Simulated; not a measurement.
# Ti3Ag (P4/mmm): equation of state

How stiff is Ti3Ag in PBE, and what volume does it want? The cell is scaled to several volumes.

Everything below comes from runs of the program. Logs are shortened: lines on timing, memory, paths and dates and some standing lists are left out, and cuts for length are marked.

### 1 The crystal as given

Symmetry: P4/mmm, No. 123, tetragonal system. Conventional cell: a = 4.187 Å, b = 4.187 Å, c = 3.950 Å, α = 90.00°, β = 90.00°, γ = 90.00°. Ag (site symmetry 4/mmm) has 12 Ti at 2.88 to 2.96 Å as nearest neighbours. Around Ti (site symmetry 4/mmm) lie 8 Ti at 2.88 Å and 4 Ag at 2.96 Å. Around Ti (site symmetry mmm) lie 4 Ag at 2.88 Å and 8 Ti at 2.88 to 2.96 Å.

### 2 Single point, PBE, 16.27 Å³/atom (volume scaled by 0.94)

File input.yaml:

```yaml
crystal:
  lattice:
    - [4.1015270372, 0.0, 0.0]
    - [0.0, 4.1015270372, 0.0]
    - [0.0, 0.0, 3.8693651294]
  atoms:
    - { symbol: Ag, position: [0.0, 0.0, 0.0] }
    - { symbol: Ti, position: [0.5, 0.5, 0.0] }
    - { symbol: Ti, position: [0.5, 0.0, 0.5] }
    - { symbol: Ti, position: [0.0, 0.5, 0.5] }
hamiltonian:
  xc: pbe
  pseudopotentials: { kind: paw }
kpoints:
  mp_grid: { grid: [7, 7, 7] }
scf:
  occupations: { method: fermi_dirac, width: 0.05 }
output:
  forces: true
  stress: true
  eigenvalues: true
  write_density: true
  write_potential: true
  elf: true
  volumetric_format: npy
```

Potentials or basis: built-in PAW.

On the command line:

```
> dft run input.yaml --threads 2 --pin off --max-ram 5120MiB --backend cpu --events-out ev --progress --plain --runs-dir out
```

Output:

```text
Warning: RAYON_NUM_THREADS=2 ignored (pool sized by the plan → 2); use --threads N
Engine: dft, aarch64-unknown-linux-gnu
Pseudopotentials: kind: paw
Pseudopotential: Ag, paw, valence charge 19, recommended cutoff 420 eV (normal), Ag.paw
Pseudopotential: Ti, paw, valence charge 12, recommended cutoff 420 eV (normal), Ti.paw
Functional definition: PBE
  parameter kappa = 0.804
  parameter beta = 0.06672455060314922
  exchange = pbe_x(kappa = kappa, mu = beta*pi^2/3)
  correlation = pbe_c(beta = beta)
Crystal: 4 atoms, lattice volume = 65.092 Å³
Basis set: ecut = 420 eV, 1277 PW (Γ), exchange–correlation on 60×60×54 points (8 copies of the dense FFT grid, shifted against one another)
Bands: 33, of which v1, the nominal top of the filled ones, is band 28 counted from 1 (27 counted from 0)
Symmetry: 16 space group operations
Space group: P4/mmm (ITA 123), of the structure as read, at distance tolerance 4.0e-5 Å
k-points: 40 of 343
Non-local potential: Ag, projectors of the file, l = 0: 3, l = 1: 2, l = 2: 2, l = 3: 1
Non-local potential: Ti, projectors of the file, l = 0: 3, l = 1: 2, l = 2: 3, l = 3: 1
PAW form: soft (Blöchl's): semilocal exchange-correlation on the pseudo side does not see the compensation charge
PAW one-centre angular grid: Ag, 590 points (default); XC on 64 Gauss nodes
PAW one-centre angular grid: Ti, 590 points (default); XC on 64 Gauss nodes
Initial density: superposition of atomic densities (neutral atoms: chi_scale 0, normalization atom), corrected by the library's trained network
Initial wavefunctions: pseudopotential atomic-orbital guess
Functional: x = pbe(κ = 0.804, μ = 0.2195149727645171), c = pbe(β = 0.06672455060314922)
SCF iter   1: F=—  HF=-15089.132968 eV  |F-HF|=—  |Δ(HF+E_count)|=         —  Δρ=4.49e-3  dr2=1.94e-2  ethr=1.77e-3  ⟨swp⟩=3.1  Hψ=3984  notcnv=0
preconditioner: auto → Kerker (q_TF=auto, 2.653 Å⁻¹)  [metal: Δε(μ)=0.005 eV  Ē_g=4.358 eV  σ=0.050 eV  W_gap=0.03  n_scr=18 (ndim 8)  ℏωp=22.1 eV  f_vac=0.000  D(μ)=7.75/eV (n_scr^D=104)]
SCF iter   2: F=—  HF=-15089.131958 eV  |F-HF|=—  |Δ(HF+E_count)|=   1.01e-3  Δρ=1.92e-3  dr2=2.85e-3  ethr=3.53e-5  ⟨swp⟩=1.2  Hψ=1650  notcnv=0
SCF iter   3: F=—  HF=-15089.131737 eV  |F-HF|=—  |Δ(HF+E_count)|=   2.22e-4  Δρ=5.43e-4  dr2=1.55e-4  ethr=5.18e-6  ⟨swp⟩=1.9  Hψ=1427  notcnv=0
SCF iter   4: F=—  HF=-15089.131729 eV  |F-HF|=—  |Δ(HF+E_count)|=   7.79e-6  Δρ=1.42e-4  dr2=1.39e-5  ethr=2.81e-7  ⟨swp⟩=2.0  Hψ=1686  notcnv=0
SCF iter   5: F=—  HF=-15089.131647 eV  |F-HF|=—  |Δ(HF+E_count)|=   8.19e-5  Δρ=3.45e-5  dr2=6.32e-7  ethr=2.53e-8  ⟨swp⟩=2.1  Hψ=1852  notcnv=0
SCF iter   6: F=-15089.131647 eV  HF=-15089.131647 eV  |F-HF|=2.09e-8  |Δ(HF+E_count)|=   2.35e-9  Δρ=9.11e-6  dr2=4.56e-8  ethr=1.82e-10  ⟨swp⟩=8.2  Hψ=7533  notcnv=0
SCF 1 converged in 6 iterations: F = -15089.131647 eV  dr2 = 4.56e-8
SCF converged after 6 iterations
Free energy (F): -15089.131647 eV
Harris-Foulkes:  -15089.131647 eV  (|F-HF|=2.09e-8)
Internal energy: -15089.070263 eV  (E = F + TS)
E sigma→0 (E₀):  -15089.100955 eV
Entropy (-TS):   -0.061384 eV (-15.346 meV/atom)
Fermi energy:    15.399436 eV
--- Per-component energies (eV) ---
  E_band       = -678.292209
  E_kinetic    = 1348.210320
  E_local      = -4722.260815  (includes V_loc(G=0)·N_el)
  E_nonlocal   = 101.402052
  E_hartree    = 2059.305948
  E_xc         = -480.188694
  E_vxc        = -604.740244  (∫ρ·V_xc dr)
  E_paw        = -7041.852385  (= ΣΔE_a)
  E_vpaw       = -919.509001  (= ΣTr[D̂ρ^β])
  E_aug_tail   = 0.000701  (compensation charges beyond the density's cutoff)
  E_ewald      = -6353.687391
  E_smearing   = -0.061384  (= −TS)
  E_closure    = -0.000000  (closes the sum)
  Σ components = -15089.131647   (vs F -15089.131647, Δ=0.00e0)
--- Forces (eV/Å), atoms counted from 1 ---
  atom   1  Ag    -0.00000000     0.00000000     0.00000000
  atom   2  Ti     0.00000000     0.00000000     0.00000000
  atom   3  Ti     0.00000000     0.00000000     0.00000000
  atom   4  Ti     0.00000000     0.00000000     0.00000000
  max |Σ_I F_I| component: 2.84e-29 eV/Å
--- Stress (GPa, compression-positive) ---
        6.122903       0.000000       0.000000
        0.000000       6.122903       0.000000
        0.000000       0.000000       8.494893
  P = ⅓ Tr σ = 6.9136 GPa (69.136 kbar)
--- Band table (eV; the first three rows and the last of 40) ---
  k-point 0: bands = ["-77.3388", "-41.2117", "-41.0918", "-40.9835", "-40.7715", "-40.7670", "-40.7670", "-17.6785", "-17.6785", "-17.6515", "-17.4018", "-17.3631", "-17.3631", "-17.1103", "-17.1103", "-17.0523", "8.5393", "9.5571", "9.6149", "10.0053", "10.0053", "10.0146", "12.4163", "14.8340", "14.8340", "14.8782", "15.2002", "15.5016", "17.6623", "17.6623", "17.8314", "17.8314", "17.8689"]
  k-point 1: bands = ["-77.3388", "-41.2080", "-41.0917", "-40.9898", "-40.7688", "-40.7670", "-40.7670", "-17.6619", "-17.6619", "-17.6324", "-17.4057", "-17.3624", "-17.3624", "-17.1290", "-17.1290", "-17.0812", "8.7846", "9.6681", "9.6805", "10.0447", "10.0448", "10.0448", "12.5584", "14.8545", "14.8545", "14.8608", "15.2175", "15.3269", "16.8058", "16.8058", "17.7879", "18.1296", "18.2688"]
  k-point 2: bands = ["-77.3387", "-41.1993", "-41.0913", "-41.0044", "-40.7669", "-40.7669", "-40.7631", "-17.6199", "-17.6199", "-17.5803", "-17.4145", "-17.3594", "-17.3594", "-17.1770", "-17.1770", "-17.1552", "9.4179", "9.8294", "10.0193", "10.1146", "10.1395", "10.1395", "12.8480", "14.3111", "14.8177", "14.8236", "14.8236", "15.6934", "16.2210", "16.2210", "17.2688", "17.6124", "17.8799"]
  k-point 39: bands = ["-77.3387", "-41.1363", "-41.1311", "-41.0179", "-40.7725", "-40.7672", "-40.7665", "-17.7795", "-17.6581", "-17.6562", "-17.6462", "-17.2656", "-17.1726", "-17.1574", "-17.1505", "-17.0122", "9.7644", "9.7701", "9.8091", "10.4653", "10.5873", "11.6770", "13.9553", "14.2732", "14.4731", "15.3878", "15.4585", "15.5002", "15.9147", "16.0044", "16.2867", "16.3459", "17.8164"]
```

Run time: 3.5 s. Hardware: 2 threads of Arm Neoverse V1, shared host; peak memory 0.38 GiB.

What came out:

```yaml
Free_energy: -15089.1316 eV
Pressure: 6.9 GPa
Band_gap_on_the_k_mesh: none (metal or under the smearing width)
```

### 3 Single point, PBE, 16.62 Å³/atom (volume scaled by 0.96)

Edit input.yaml of step 2 so:

```diff
@@ -2,5 +2,5 @@
   lattice:
-    - [4.1015270372, 0.0, 0.0]
-    - [0.0, 4.1015270372, 0.0]
-    - [0.0, 0.0, 3.8693651294]
+    - [4.1304119821, 0.0, 0.0]
+    - [0.0, 4.1304119821, 0.0]
+    - [0.0, 0.0, 3.8966150774]
   atoms:
@@ -21,5 +21 @@
   eigenvalues: true
-  write_density: true
-  write_potential: true
-  elf: true
-  volumetric_format: npy
```

Potentials or basis: built-in PAW.

On the command line:

```
> dft run input.yaml --threads 2 --pin off --max-ram 5120MiB --backend cpu --events-out ev --progress --plain --runs-dir out
```

Wall time 2.5 s (2 threads of Arm Neoverse V1, shared host); peak memory 0.38 GiB.

Results (log left out):

```yaml
Free_energy: -15089.1789 eV
Pressure: 4.1 GPa
Band_gap_on_the_k_mesh: none (metal or under the smearing width)
```

### 4 Single point, PBE, 16.97 Å³/atom (volume scaled by 0.98)

Edit input.yaml of step 3 so:

```diff
@@ -2,5 +2,5 @@
   lattice:
-    - [4.1304119821, 0.0, 0.0]
-    - [0.0, 4.1304119821, 0.0]
-    - [0.0, 0.0, 3.8966150774]
+    - [4.1588984821, 0.0, 0.0]
+    - [0.0, 4.1588984821, 0.0]
+    - [0.0, 0.0, 3.9234891341]
   atoms:
```

On the command line:

```
> dft run input.yaml --threads 2 --pin off --max-ram 5120MiB --backend cpu --events-out ev --progress --plain --runs-dir out
```

Wall time 2.5 s (2 threads of Arm Neoverse V1, shared host); peak memory 0.38 GiB.

It converged, with:

```yaml
Free_energy: -15089.2027 eV
Pressure: 1.5 GPa
Band_gap_on_the_k_mesh: none (metal or under the smearing width)
```

### 5 Single point, PBE, 17.31 Å³/atom

Edit input.yaml of step 4 so:

```diff
@@ -2,5 +2,5 @@
   lattice:
-    - [4.1588984821, 0.0, 0.0]
-    - [0.0, 4.1588984821, 0.0]
-    - [0.0, 0.0, 3.9234891341]
+    - [4.187, 0.0, 0.0]
+    - [0.0, 4.187, 0.0]
+    - [0.0, 0.0, 3.95]
   atoms:
@@ -21 +21,5 @@
   eigenvalues: true
+  write_density: true
+  write_potential: true
+  elf: true
+  volumetric_format: npy
```

On the command line:

```
> dft run input.yaml --threads 2 --pin off --max-ram 5120MiB --backend cpu --events-out ev --progress --plain --runs-dir out
```

It took 3.6 s on 2 threads of Arm Neoverse V1, shared host; peak memory 0.39 GiB.

It converged, with:

```
Free energy            : -15089.2054 eV
Pressure               : -0.8 GPa
Band gap on the k mesh : none (metal or under the smearing width)
```

### 6 Single point, PBE, 17.66 Å³/atom (volume scaled by 1.02)

Edit input.yaml of step 5 so:

```diff
@@ -2,5 +2,5 @@
   lattice:
-    - [4.187, 0.0, 0.0]
-    - [0.0, 4.187, 0.0]
-    - [0.0, 0.0, 3.95]
+    - [4.2147292849, 0.0, 0.0]
+    - [0.0, 4.2147292849, 0.0]
+    - [0.0, 0.0, 3.9761597028]
   atoms:
```

Potentials or basis: built-in PAW.

On the command line:

```
> dft run input.yaml --threads 2 --pin off --max-ram 5120MiB --backend cpu --events-out ev --progress --plain --runs-dir out
```

Wall time 3.8 s (2 threads of Arm Neoverse V1, shared host); peak memory 0.39 GiB.

It converged, with:

| Item | Value |
| --- | --- |
| Free energy | -15089.1892 eV |
| Pressure | -2.9 GPa |
| Band gap on the k mesh | none (metal or under the smearing width) |

### 7 Single point, PBE, 18.00 Å³/atom (volume scaled by 1.04)

Edit input.yaml of step 6 so:

```diff
@@ -2,5 +2,5 @@
   lattice:
-    - [4.2147292849, 0.0, 0.0]
-    - [0.0, 4.2147292849, 0.0]
-    - [0.0, 0.0, 3.9761597028]
+    - [4.2420984238, 0.0, 0.0]
+    - [0.0, 4.2420984238, 0.0]
+    - [0.0, 0.0, 4.0019796451]
   atoms:
@@ -21,5 +21 @@
   eigenvalues: true
-  write_density: true
-  write_potential: true
-  elf: true
-  volumetric_format: npy
```

On the command line:

```
> dft run input.yaml --threads 2 --pin off --max-ram 5120MiB --backend cpu --events-out ev --progress --plain --runs-dir out
```

Run time: 2.7 s. Hardware: 2 threads of Arm Neoverse V1, shared host; peak memory 0.38 GiB.

Results (log left out):

| Property | Result |
| --- | --- |
| Free energy | -15089.1560 eV |
| Pressure | -4.8 GPa |
| Band gap on the k mesh | none (metal or under the smearing width) |

### 8 Single point, PBE, 18.35 Å³/atom (volume scaled by 1.06)

Edit input.yaml of step 7 so:

```diff
@@ -2,5 +2,5 @@
   lattice:
-    - [4.2420984238, 0.0, 0.0]
-    - [0.0, 4.2420984238, 0.0]
-    - [0.0, 0.0, 4.0019796451]
+    - [4.2691188875, 0.0, 0.0]
+    - [0.0, 4.2691188875, 0.0]
+    - [0.0, 0.0, 4.0274706486]
   atoms:
```

On the command line:

```
> dft run input.yaml --threads 2 --pin off --max-ram 5120MiB --backend cpu --events-out ev --progress --plain --runs-dir out
```

Run time: 2.7 s. Hardware: 2 threads of Arm Neoverse V1, shared host; peak memory 0.39 GiB.

The run converged. Its results:

* Free energy: -15089.1073 eV
* Pressure: -6.5 GPa
* Band gap on the k mesh: none (metal or under the smearing width)

### 9 Equation of state, PBE

Potentials or basis: built-in PAW.

This step only gathers the single runs of the series.

What came out:

```
Equilibrium volume                        : 17.19 Å³/atom
Bulk modulus at fixed shape and positions : 113 GPa
Pressure derivative of the bulk modulus   : 4.2
```

Energy against volume, from the lowest point:
```tsv
volume (Å³/atom)	energy (meV/atom)
16.273	18.45
16.619	6.64
16.966	0.69
17.312	0.00
17.658	4.05
18.004	12.37
18.351	24.53
```

Caveat: the cell was scaled at fixed shape and fractional positions, which overstates the stiffness of a crystal with free parameters, most of all of layers and chains.
